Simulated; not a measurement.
**CH₅OSbTe: trial inputs and their diagnosis**

Aim: try 3 inputs for CH₅OSbTe as typed, read how each ends, and find what has to change.

Program: an electronic-structure code, Gaussian basis. Level of theory: the settings change from run to run. These are calculated values, not measurements.

## 1. The geometry

An earlier PBE0-D4 in a triple-zeta def2 set relaxation fixed the geometry. Sb, Te take a core potential in def2 sets; no spin-orbit term is included.

SMILES `[CH3][Sb]([OH])[TeH]`, 9 atoms, charge 0, spin multiplicity 1.

Atoms are counted from 1 here; the program's logs count them from 0.

Bond lengths: C1–Sb2 2.139 Å, C1–H5 1.089 Å, C1–H6 1.090 Å, C1–H7 1.091 Å, Sb2–O3 1.973 Å, Sb2–Te4 2.774 Å, O3–H8 0.961 Å, Te4–H9 1.658 Å. Angles: Sb2–C1–H5 110.0°, Sb2–C1–H6 107.9°, Sb2–C1–H7 108.8°, H5–C1–H6 110.4°, H5–C1–H7 110.0°, H6–C1–H7 109.7°, C1–Sb2–O3 89.5°, C1–Sb2–Te4 96.0°, O3–Sb2–Te4 100.2°, Sb2–O3–H8 111.8°, Sb2–Te4–H9 92.0°.

As a file:

```mol
CH5OSbTe
  3D, bonds by distance, orders not assigned

  9  8  0  0  0  0  0  0  0  0999 V2000
   -0.1003    0.8613   -1.0137 C   0  0
   -0.0094   -1.2216   -0.5377 Sb  0  0
    1.6799   -0.9093    0.4327 O   0  0
   -1.8126   -1.1147    1.5675 Te  0  0
   -1.1167    1.1362   -1.2933 H   0  0
    0.2159    1.4203   -0.1336 H   0  0
    0.5810    1.0627   -1.8413 H   0  0
    2.0070   -1.7127    0.8464 H   0  0
   -1.3564    0.4316    1.9560 H   0  0
  1  2  8  0
  2  3  8  0
  2  4  8  0
  1  5  8  0
  1  6  8  0
  1  7  8  0
  3  8  8  0
  4  9  8  0
M  END
```

## 2. Input 1

Input file in.yaml:

```yaml
crystal:
  periodic: [false, false, false]
  atoms:
    - {symbol: C, position_ang: [-0.100292, 0.861294, -1.013743]}
    - {symbol: Sb, position_ang: [-0.009380, -1.221601, -0.537747]}
    - {symbol: O, position_ang: [1.679874, -0.909281, 0.432694]}
    - {symbol: Te, position_ang: [-1.812563, -1.114725, 1.567475]}
    - {symbol: H, position_ang: [-1.116681, 1.136152, -1.293338]}
    - {symbol: H, position_ang: [0.215935, 1.420288, -0.133555]}
    - {symbol: H, position_ang: [0.581023, 1.062651, -1.841286]}
    - {symbol: H, position_ang: [2.006986, -1.712728, 0.846395]}
    - {symbol: H, position_ang: [-1.356403, 0.431649, 1.956008]}
basis:
  gaussian: {orbitals: def2-mTZVPP, final_grid: {core_spheres: 1, valence_spheres: 1, degree: 5}}
magnetization: {spin_polarized: true, initial_magnetization: 0}
hamiltonian: {xc: {name: PBE}}
```

The run is started by

```console
dft run in.yaml --threads 4 --pin off --events-out ev --progress --plain --max-ram 10444MiB
```

The log of the run:

```text
Functional definition: PBE
  name "PBE"
  cite "Perdew, Burke & Ernzerhof, Phys. Rev. Lett. 77, 3865 (1996) doi:10.1103/PhysRevLett.77.3865"
  parent pbe
  parameter kappa = 0.804
  parameter beta = 0.06672455060314922
  exchange = pbe_x(kappa = kappa, mu = beta*pi^2/3)
  correlation = pbe_c(beta = beta)
1357 factors; their error is unknown
mean field evaluation 1: about -16980.3324 eV, gradient 6.1e1 eV
mean field evaluation 2: about -16848.5014 eV, gradient 1.5e2 eV
mean field evaluation 4: about -16993.9613 eV, gradient 1.3e1 eV
mean field evaluation 8: about -16994.9256 eV, gradient 3.5e-1 eV
mean field evaluation 16: about -17015.7420 eV, gradient 9.5e-2 eV
mean field -17015.74202706 eV, -625.3169858102 hartree, gradient 7.6e-5 eV, S^2 0.000000; 0 other end points of the search recorded, 0 dependent functions left out
reference -17015.74208281 eV, -625.3169878591 hartree; 33, 33 occupied and 107, 107 virtual orbitals, 1357 factors
Total energy: -17015.74208281 eV, -625.3169878591 hartree
```

Wall time 1.3 s (4 threads of Arm Neoverse V2, shared host); peak memory 0.29 GiB.

What is wrong: The run converged, but a converged run isn't a right one. The integration grid is far too coarse. Its energy carries the error of the grid. Cure: drop final_grid and take the default grid.

## 3. Input 2

Input file in.yaml:

```yaml
crystal:
  periodic: [false, false, false]
  atoms:
    - {symbol: C, position_ang: [-0.096280, 0.826842, -0.973193]}
    - {symbol: Sb, position_ang: [-0.009004, -1.172737, -0.516237]}
    - {symbol: O, position_ang: [1.612679, -0.872909, 0.415386]}
    - {symbol: Te, position_ang: [-1.740060, -1.070136, 1.504776]}
    - {symbol: H, position_ang: [-1.072014, 1.090706, -1.241605]}
    - {symbol: H, position_ang: [0.207297, 1.363476, -0.128213]}
    - {symbol: H, position_ang: [0.557782, 1.020145, -1.767634]}
    - {symbol: H, position_ang: [1.926706, -1.644219, 0.812539]}
    - {symbol: H, position_ang: [-1.302146, 0.414383, 1.877767]}
basis:
  gaussian: {orbitals: def2-SVPD}
hamiltonian: {xc: {name: M06-2X}, dispersion: d3bjatm}
scf: {lower_state_search: full}
output: {forces: true}
```

The command is unchanged.

The log of the run:

```text
Error: YAML parse error: error: line 15 column 19: hamiltonian.xc: no functional is named "M06-2X"; the names, which are not case-sensitive, are SVWN5, SPW92, PBE, PBE0, PBEsol, revPBE, revPBE0, RPBE, rPW86-PBE, HSE06, wPBEh, LC-wPBE, HISS, HF, BLYP, B3LYP, B3LYP5, BHLYP, CAM-B3LYP, r2SCAN, r2SCANh, r2SCAN0, r2SCAN50, B97, wB97, wB97X, wB97X-V, B97M-V, wB97M-V, B2PLYP, B2GP-PLYP, PBE0-DH, PBE-QIDH
  --> <input>:15:19
   |
13 | basis:
14 |   gaussian: {orbitals: def2-SVPD}
15 | hamiltonian: {xc: {name: M06-2X}, dispersion: d3bjatm}
   |                   ^ hamiltonian.xc: no functional is named "M06-2X"; the names, which are not case-sensitive, are SVWN5, SPW92, PBE, PBE0, PBEsol, revPBE, revPBE0, RPBE, rPW86-PBE, HSE06, wPBEh, LC-wPBE, HISS, HF, BLYP, B3LYP, B3LYP5, BHLYP, CAM-B3LYP, r2SCAN, r2SCANh, r2SCAN0, r2SCAN50, B97, wB97, wB97X, wB97X-V, B97M-V, wB97M-V, B2PLYP, B2GP-PLYP, PBE0-DH, PBE-QIDH
16 | scf: {lower_state_search: full}
17 | output: {forces: true}
   |
```

Run time: 0.05 s. Hardware: 4 threads of Arm Neoverse V2, shared host.

**Diagnosis.** Refused before any calculation. The method's name isn't one that the program takes here. Its coordinates are also moved off the relaxed structure (shortest distance 0.92 Å, against 0.96 Å), and have to be restored too. To mend it, name a functional that the program knows.

## 4. Input 3

Input file in.yaml:

```yaml
crystal:
  periodic: [false, false, false]
  atoms:
    - {symbol: C, position_ang: [-0.100292, 0.861294, -1.013743]}
    - {symbol: Sb, position_ang: [-0.009380, -1.221601, -0.537747]}
    - {symbol: O, position_ang: [1.679874, -0.909281, 0.432694]}
    - {symbol: Te, position_ang: [-1.812563, -1.114725, 1.567475]}
    - {symbol: H, position_ang: [-1.116681, 1.136152, -1.293338]}
    - {symbol: H, position_ang: [0.215935, 1.420288, -0.133555]}
    - {symbol: H, position_ang: [0.581023, 1.062651, -1.841286]}
    - {symbol: H, position_ang: [2.006986, -1.712728, 0.846395]}
    - {symbol: H, position_ang: [-0.100292, 0.861294, -0.713743]}
basis:
  gaussian: {orbitals: def2-TZVP}
hamiltonian: {xc: {name: B97M-V}}
output: {forces: true}
```

Same command.

The log of the run:

```text
Functional definition: B97M-V
  name "B97M-V"
  cite "Mardirossian & Head-Gordon, J. Chem. Phys. 142, 074111 (2015) doi:10.1063/1.4907719"
  cite "Becke, J. Chem. Phys. 107, 8554 (1997) doi:10.1063/1.475007"
  cite "Vydrov & Van Voorhis, J. Chem. Phys. 133, 244103 (2010) doi:10.1063/1.3521275"
  # Of w^i u^j: cxij and so on, Table III.
  parameter cx00 = 1.000
  parameter cx01 = 1.308
  parameter cx02 = 1.901
  parameter cx10 = 0.416
  parameter cx11 = 3.070
  parameter css00 = 1.000
  parameter css02 = -1.855
  parameter css10 = -5.668
  parameter css32 = -20.497
  parameter css42 = -20.364
  parameter cos00 = 1.000
  parameter cos01 = 1.573
  parameter cos03 = -6.298
  parameter cos10 = 2.535
  parameter cos32 = -6.427
  parameter b = 6.0
  parameter c = 0.01
  gx(w, u) = cx00 + cx01*u + cx02*u^2 + (cx10 + cx11*u)*w
  gss(w, u) = css00 + css02*u^2 + css10*w + (css32*w^3 + css42*w^4)*u^2
  gos(w, u) = cos00 + cos01*u + cos03*u^3 + cos10*w + cos32*w^3*u^2
  exchange = spin_sum(e_x_unif_s*gx(b97_w, b97_u_x))
  correlation = spin_sum(e_c_pw_mod_same_spin*gss(b97_w, b97_u_same))
      + integral(e_c_pw_mod_opposite_spin*gos(b97_w_opposite, b97_u_opposite)) + vv10(b, c)
1320 factors; their error is unknown
mean field evaluation 1: about -16872.0650 eV, gradient 1.3e2 eV
mean field evaluation 2: about -16744.8794 eV, gradient 2.3e2 eV
mean field evaluation 4: about -16893.3372 eV, gradient 4.5e1 eV
mean field evaluation 8: about -16901.2268 eV, gradient 1.8e0 eV
mean field evaluation 16: about -16901.0987 eV, gradient 2.7e-2 eV
mean field -16901.09872880 eV, -621.1039223070 hartree, gradient 3.4e-5 eV, S^2 0.000000; 0 other end points of the search recorded, 0 dependent functions left out
the calculation of the forces begins
reference -16901.09878828 eV, -621.1039244929 hartree; 33, 33 occupied and 159, 159 virtual orbitals, 1320 factors
Total energy: -16901.09878828 eV, -621.1039244929 hartree
Atom 0 at    -0.100292     0.861294    -1.013743 Å, force    -0.446689     8.441348  -631.405839 eV/Å
Atom 1 at    -0.009380    -1.221601    -0.537747 Å, force    -1.530460    -2.913980     1.232577 eV/Å
Atom 2 at     1.679874    -0.909281     0.432694 Å, force     0.334217     0.529736    -0.274719 eV/Å
Atom 3 at    -1.812563    -1.114725     1.567475 Å, force     1.015187     0.199875    -1.255461 eV/Å
Atom 4 at    -1.116681     1.136152    -1.293338 Å, force     1.439922    -0.309704     0.425971 eV/Å
Atom 5 at     0.215935     1.420288    -0.133555 Å, force     0.191349     2.241520    -0.874221 eV/Å
Atom 6 at     0.581023     1.062651    -1.841286 Å, force    -0.814337    -0.529589     2.017825 eV/Å
Atom 7 at     2.006986    -1.712728     0.846395 Å, force    -0.109670     0.100797     0.070777 eV/Å
Atom 8 at    -0.100292     0.861294    -0.713743 Å, force    -0.079518    -7.760003   630.063090 eV/Å
Dipole moment:     0.629768     0.679163    -1.062910 e Å
```

Run time: 9.5 s. Hardware: 4 threads of Arm Neoverse V2, shared host; peak memory 0.34 GiB.

What is wrong: The run converged, but a converged run isn't a right one. One atom was put on top of another. The shortest distance is 0.30 Å (C1–H9), against 0.96 Å in the relaxed molecule. Its energy is no property of the relaxed molecule. Fix: restore the atom's position.

## 5. Summary

```
input             level      ended                                                    cause    time
    1   PBE/def2-mTZVPP  converged                   the integration grid is far too coarse   1.3 s
    2  M06-2X/def2-SVPD    refused  the method's name isn't one that the program takes here  0.05 s
    3  B97M-V/def2-TZVP  converged                       one atom was put on top of another   9.5 s
```

In words: 2 converged, 1 refused. A refusal costs next to no computing time. The dangerous case is the input that converges on a wrong geometry, charge, spin, basis or grid: often only a look at the input shows it.
